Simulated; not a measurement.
# TlI: how well frozen cores do, part 2 of 2

The same cell of TlI is computed with LAPW, all electrons, PAW with frozen cores and all-electron PAW on datasets made for the crystal, to set the results side by side.

DFT PBE; a database cell (COD). «Crystal datasets» are all-electron PAW datasets made for this crystal. The steps go on from the part before.

## Step 4: All-electron PAW on datasets made for the crystal

The input, input.yaml:

```yaml
crystal:
  lattice:
    - [2.291, -6.46, 0.0]
    - [2.291, 6.46, 0.0]
    - [0.0, 0.0, 5.251]
  atoms:
    - { symbol: Tl, position: [0.608, 0.392, 0.25] }
    - { symbol: Tl, position: [0.392, 0.608, 0.75] }
    - { symbol: I, position: [0.8667, 0.1333, 0.25] }
    - { symbol: I, position: [0.1333, 0.8667, 0.75] }
kpoints:
  mp_grid: { grid: [6, 6, 5] }
  band_path:
    path:
      - [0.0, 0.0, 0.0]
      - [-0.5, 0.5, 0.0]
      - [-0.2814430851, 0.7185569149, 0.0]
      - [0.2814430851, 0.2814430851, 0.0]
      - [0.0, 0.0, 0.0]
      - [0.0, 0.0, 0.5]
      - [0.2814430851, 0.2814430851, 0.5]
      - [-0.2814430851, 0.7185569149, 0.5]
      - [-0.5, 0.5, 0.5]
    npoints: 8
scf:
  occupations: { method: fermi_dirac, width: 0.03 }
hamiltonian:
  xc: pbe
  pseudopotentials: { kind: all_electron, datasets: crystal }
output:
  forces: true
  stress: true
  eigenvalues: true
  efg: { contact_densities: true }
```

Output:

```text
hamiltonian.pseudopotentials.datasets: crystal makes datasets for this crystal and solves the spheres of its atoms anew in each pass: cutoff 240.0 eV, the density's 960.0 eV; for an error of 0.50 meV an atom under PBE, 2.0 meV for the cell; an energy difference from a run of another recipe may be off by several times the error for the cell, under r2SCAN by more, where some 0.1 meV an atom stays at smaller errors; I in spheres of 1.376 Å, 7 of its electrons in bands, 10 on its site; Tl in spheres of 1.376 Å, 13 of its electrons in bands; only band paths and densities of states list, in semicore columns, the levels of the semicore shells that are solved separately: 4d of I
I, Tl: output.efg is read without spin–orbit coupling, which moves field gradients at and beside such atoms by some per cent and up to a factor of two; PAW files take it under magnetization.noncollinear and magnetization.spin_orbit
Engine: dft
Pseudopotentials: kind: all_electron
Pseudopotential: Tl, paw, valence charge 13, recommended cutoff 240 eV (normal), Koelling and Harmon's equation, gaussian nucleus
Pseudopotential: I, paw, valence charge 17, recommended cutoff 240 eV (normal), Koelling and Harmon's equation, gaussian nucleus
Functional definition: PBE
  parameter kappa = 0.804
  parameter beta = 0.06672455060314922
  exchange = pbe_x(kappa = kappa, mu = beta*pi^2/3)
  correlation = pbe_c(beta = beta)
Crystal: 4 atoms, lattice volume = 155.428 Å³
Basis set: ecut = 240 eV, 1317 PW (Γ), exchange–correlation on 72×72×54 points (8 copies of the dense FFT grid, shifted against one another)
Bands: 24, of which v1, the nominal top of the filled ones, is band 20 counted from 1 (19 counted from 0)
Symmetry: 8 space group operations
Space group: Cmcm (ITA 63), of the structure as read, at distance tolerance 5.4e-5 Å
k-points: 39 of 180
Non-local potential: Tl, projectors of the file, l = 0: 1, l = 1: 1, l = 2: 2
Non-local potential: I, projectors of the file, l = 0: 1, l = 1: 1
PAW form: soft (Blöchl's): semilocal exchange-correlation on the pseudo side does not see the compensation charge
PAW one-centre angular grid: Tl, 590 points (default); XC on its mesh's 1811 points in the sphere
PAW one-centre angular grid: I, 110 points (default); XC on its mesh's 1859 points in the sphere
Initial density: superposition of atomic densities (neutral atoms: chi_scale 0, normalization atom)
Initial wavefunctions: pseudopotential atomic-orbital guess
Functional: x = pbe(κ = 0.804, μ = 0.2195149727645171), c = pbe(β = 0.06672455060314922)
iter 1 solved again at ethr=1.99e-3 eV; its pass at ethr=1.00e-1 eV (dr2=7.95e-1 eV) is discarded
SCF iter   1: F=—  HF=-1488839.065735 eV  |F-HF|=—  |Δ(HF+E_count)|=         —  Δρ=1.26e-2  dr2=7.58e-1  ethr=1.99e-3  ⟨swp⟩=4.6  Hψ=4879  notcnv=0
preconditioner: auto → Resta (q_TF=auto, 2.176 Å⁻¹)  ε∞=4.1  [insulator: Δε(μ)=2.214 eV  Ē_g=10.715 eV  σ=0.030 eV  W_gap=1.00  n_scr=26 (ndim 8)  ℏωp=18.8 eV  f_vac=0.000  D(μ)=0.00/eV (n_scr^D=0)  ε∞_Penn≈4.1]
SCF iter   2: F=—  HF=-1488838.854742 eV  |F-HF|=—  |Δ(HF+E_count)|=   2.11e-1  Δρ=6.29e-3  dr2=1.80e-1  ethr=1.90e-3  ⟨swp⟩=3.1  Hψ=2055  notcnv=0  defer=1
iter 3 solved again at ethr=2.23e-5 eV; its pass at ethr=4.50e-4 eV (dr2=8.92e-3 eV) is discarded
SCF iter   3: F=—  HF=-1488838.808383 eV  |F-HF|=—  |Δ(HF+E_count)|=   4.64e-2  Δρ=2.19e-3  dr2=8.93e-3  ethr=2.23e-5  ⟨swp⟩=2.1  Hψ=4076  notcnv=0  defer=3
SCF iter   4: F=—  HF=-1488838.809132 eV  |F-HF|=—  |Δ(HF+E_count)|=   7.49e-4  Δρ=1.15e-3  dr2=2.50e-3  ethr=2.23e-5  ⟨swp⟩=2.1  Hψ=1805  notcnv=0  defer=4
SCF iter   5: F=—  HF=-1488838.810181 eV  |F-HF|=—  |Δ(HF+E_count)|=   1.05e-3  Δρ=1.58e-4  dr2=5.21e-5  ethr=6.26e-6  ⟨swp⟩=3.2  Hψ=2533  notcnv=0  defer=4
SCF iter   6: F=—  HF=-1488838.810236 eV  |F-HF|=—  |Δ(HF+E_count)|=   5.55e-5  Δρ=5.89e-5  dr2=7.25e-6  ethr=1.30e-7  ⟨swp⟩=3.1  Hψ=2512  notcnv=0  defer=3
SCF iter   7: F=—  HF=-1488838.810244 eV  |F-HF|=—  |Δ(HF+E_count)|=   7.70e-6  Δρ=2.80e-5  dr2=1.85e-6  ethr=1.81e-8  ⟨swp⟩=3.1  Hψ=2014  notcnv=0  defer=3
SCF iter   8: F=—  HF=-1488838.810245 eV  |F-HF|=—  |Δ(HF+E_count)|=   1.08e-6  Δρ=1.10e-5  dr2=3.06e-7  ethr=4.62e-9  ⟨swp⟩=3.1  Hψ=2025  notcnv=0  defer=3
SCF iter   9: F=-1488838.810246 eV  HF=-1488838.810246 eV  |F-HF|=6.03e-8  |Δ(HF+E_count)|=   3.77e-7  Δρ=4.81e-6  dr2=5.62e-8  ethr=7.65e-10  ⟨swp⟩=3.1  Hψ=2074  notcnv=0  defer=2
SCF 1 converged in 9 iterations: F = -1488838.810246 eV  dr2 = 5.62e-8
  Residual-converged pass: ⟨swp⟩=3.4  Hψ=2229  notcnv=0  max |occ|·‖R‖ = 6.3e-6 eV (tolerance 6.7e-6 eV)  dr2=5.64e-8  dr2_onsite=1.57e-8  max |Δocc| = 2.9e-20
NSCF: frozen V_eff on 65 k-points
SCF converged after 9 iterations
Free energy (F): -1488838.810246 eV
Harris-Foulkes:  -1488838.810246 eV  (|F-HF|=6.03e-8)
Internal energy: -1488838.810246 eV  (E = F + TS)
E sigma→0 (E₀):  -1488838.810246 eV
Past the cutoff: the bands carry plane waves up to 1.75 times it, of which those up to 1.5 times it add -0.000358 eV an atom, each by itself; the spheres take 0.000568 eV an atom off the energy for waves past 1.75 times it
By the cutoff:   a pressure is off by up to 0.007 GPa (1.2 times the spheres' own share and the shells' term, over an atom's volume, and 0.004 GPa: a bound that held against runs at twice the plane waves)
Past the cutoffs: a stress includes 0.0016 GPa for waves and charges beyond them, in addition to the slope of what the spheres take
In the spheres:  the bands' charges fall short by 3.1e-6 e at most (sound up to 1e-3), those of shells solved beside the bands by 1.8e-7 e (sound up to 5e-4)
Fermi energy:    9.440922 eV
--- Per-component energies (eV) ---
  The terms above E_closure are by the made datasets' own strengths, without shells solved beside the bands.
--- Forces (eV/Å), atoms counted from 1 ---
  atom   1  Tl     0.00000000    -0.00855013     0.00000000
  atom   2  Tl     0.00000000     0.00855013     0.00000000
  atom   3  I      0.00000000     0.01304922     0.00000000
  atom   4  I      0.00000000    -0.01304922     0.00000000
  max |Σ_I F_I| component: 1.73e-18 eV/Å
--- Stress (GPa, compression-positive) ---
        1.190092       0.000000       0.000000
        0.000000       1.126933       0.000000
        0.000000       0.000000       1.165422
  P = ⅓ Tr σ = 1.1608 GPa (11.608 kbar)
  It holds what live shells' own plane waves past their cutoff add
--- PAW observables at the nuclei: V_zz in 10²¹ V/m², potentials from the cell's mean, atoms counted from 1 ---
  atom   1  Tl V_zz =    +2.385173   η = 0.1402   by run symmetry: allowed
            electrostatic potential = -17129.851902 V   contact ρ = 15274077.697667 e/Å³
  atom   2  Tl V_zz =    +2.385173   η = 0.1402   by run symmetry: allowed
            electrostatic potential = -17129.851902 V   contact ρ = 15274077.697667 e/Å³
  atom   3  I  V_zz =    +2.414110   η = 0.2044   by run symmetry: allowed
            electrostatic potential = -8888.806686 V   contact ρ = 1603742.050885 e/Å³
  atom   4  I  V_zz =    +2.414110   η = 0.2044   by run symmetry: allowed
            electrostatic potential = -8888.806686 V   contact ρ = 1603742.050885 e/Å³
--- Band table (eV; the first three rows and the last of 39) ---
  k-point 0: bands = ["-3.3755", "-3.0609", "-1.8331", "-1.8017", "-1.7569", "-1.7494", "-1.7488", "-1.7301", "-1.7248", "-1.7189", "-1.6632", "-1.5529", "4.0089", "4.4424", "5.6082", "6.0755", "7.2207", "7.2358", "7.2593", "7.6342", "12.9328"]
  k-point 1: bands = ["-3.3101", "-3.0505", "-1.8260", "-1.8007", "-1.7673", "-1.7592", "-1.7447", "-1.7248", "-1.7236", "-1.7190", "-1.6771", "-1.5911", "3.7817", "3.9250", "5.7176", "6.7621", "7.3442", "7.3689", "7.5240", "7.6133", "12.2367"]
  k-point 2: bands = ["-3.1663", "-3.0636", "-1.8094", "-1.7999", "-1.7782", "-1.7745", "-1.7319", "-1.7229", "-1.7180", "-1.7151", "-1.7061", "-1.6727", "3.4402", "3.4403", "6.1247", "6.7004", "7.5459", "7.5600", "8.1380", "8.2511", "11.3433"]
  k-point 38: bands = ["-3.0727", "-3.0650", "-1.8112", "-1.7893", "-1.7695", "-1.7639", "-1.7635", "-1.7303", "-1.7292", "-1.7244", "-1.7206", "-1.7129", "2.9414", "3.1526", "7.3445", "7.5547", "7.6387", "7.6554", "8.1193", "8.4297", "10.4469"]
```

Run time: 23 s. Hardware: 1 thread, shared host.

This run gives: pressure 1.16 GPa; gap 2.02 eV; largest force 0.013 eV/Å; Vzz Tl1 2.39 (η = 0.14), I3 2.41 (η = 0.20) (10²¹ V/m²).

```csv
atom,contact density (e/Å³)
Tl1,1.527408e+07
I3,1603742
```

## Step 5: Comparison

Highest filled and lowest empty level at the labelled points (eV from each run's valence-band top):

```
point  LAPW top  LAPW bottom  PAW top  PAW bottom  crystal datasets top  crystal datasets bottom
    Γ     -0.80         4.50    -0.80        4.50                 -0.80                     4.50
    Y     -0.53         2.64    -0.53        2.64                 -0.53                     2.64
   C0     -0.30         2.31    -0.30        2.31                 -0.30                     2.31
   Σ0     -0.30         2.31    -0.30        2.31                 -0.30                     2.31
    Γ     -0.80         4.50    -0.80        4.50                 -0.80                     4.50
    Z     -0.08         2.89    -0.08        2.89                 -0.08                     2.89
   A0     -0.94         3.55    -0.94        3.55                 -0.94                     3.55
   E0     -0.94         3.55    -0.94        3.55                 -0.94                     3.55
    T     -0.09         2.20    -0.09        2.20                 -0.09                     2.20
```

| method | pressure (GPa) | gap (eV) | largest force (eV/Å) | Vzz Tl1 (10²¹ V/m²) | Vzz I3 (10²¹ V/m²) | SCF cycles, all passes |
| --- | --- | --- | --- | --- | --- | --- |
| LAPW | 1.16 | 2.02 | 0.013 | – | – | 9 |
| PAW | 1.16 | 2.02 | 0.013 | 2.36 | 2.41 | 6 |
| crystal datasets | 1.16 | 2.02 | 0.013 | 2.39 | 2.41 | 9 |

## Step 6: Summary of results

This closing draws on all 2 parts.

| quantity | value |
| --- | --- |
| pressure | LAPW 1.16, PAW 1.16, crystal datasets 1.16 GPa |
| gap (LAPW) | 2.02 eV |
| largest force | LAPW 0.013, PAW 0.013, crystal datasets 0.013 eV/Å |
| Bader charges (PAW) | Tl1 +0.55, I3 -0.55 e |

The pressure of 1.2 GPa pushes the cell to expand, with the atoms held in place. The gap is 2.02 eV. Spin-orbit coupling is left out, though the cell holds Tl; it can shift such gaps by tenths of an eV. The top eV of the valence band is mostly I 5p (82 % of the projected weight). The projection holds only the free atom's occupied shells (Tl 6s, Tl 6p, Tl 5d, I 5s, I 5p in this range). The field gradient at I3, the largest by crystal datasets, is 2.41 by PAW and 2.41 by crystal datasets (10²¹ V/m²), within 5 %. Spin–orbit coupling is left out, which moves gradients at and beside heavy atoms by some per cent and at worst by a factor of two. PAW lies less than 0.01 GPa from LAPW in pressure and less than 0.01 eV in the gap. The price, with the outputs that each input asks for: 48 s for LAPW against 30 s for PAW, about 1.6 to one.

The gaps are Kohn-Sham values of a semilocal functional, not quasiparticle or optical gaps. Such gaps usually fall short of the measured ones; spin-orbit coupling, left out here, narrows gaps with I, Tl, so the two errors partly cancel.
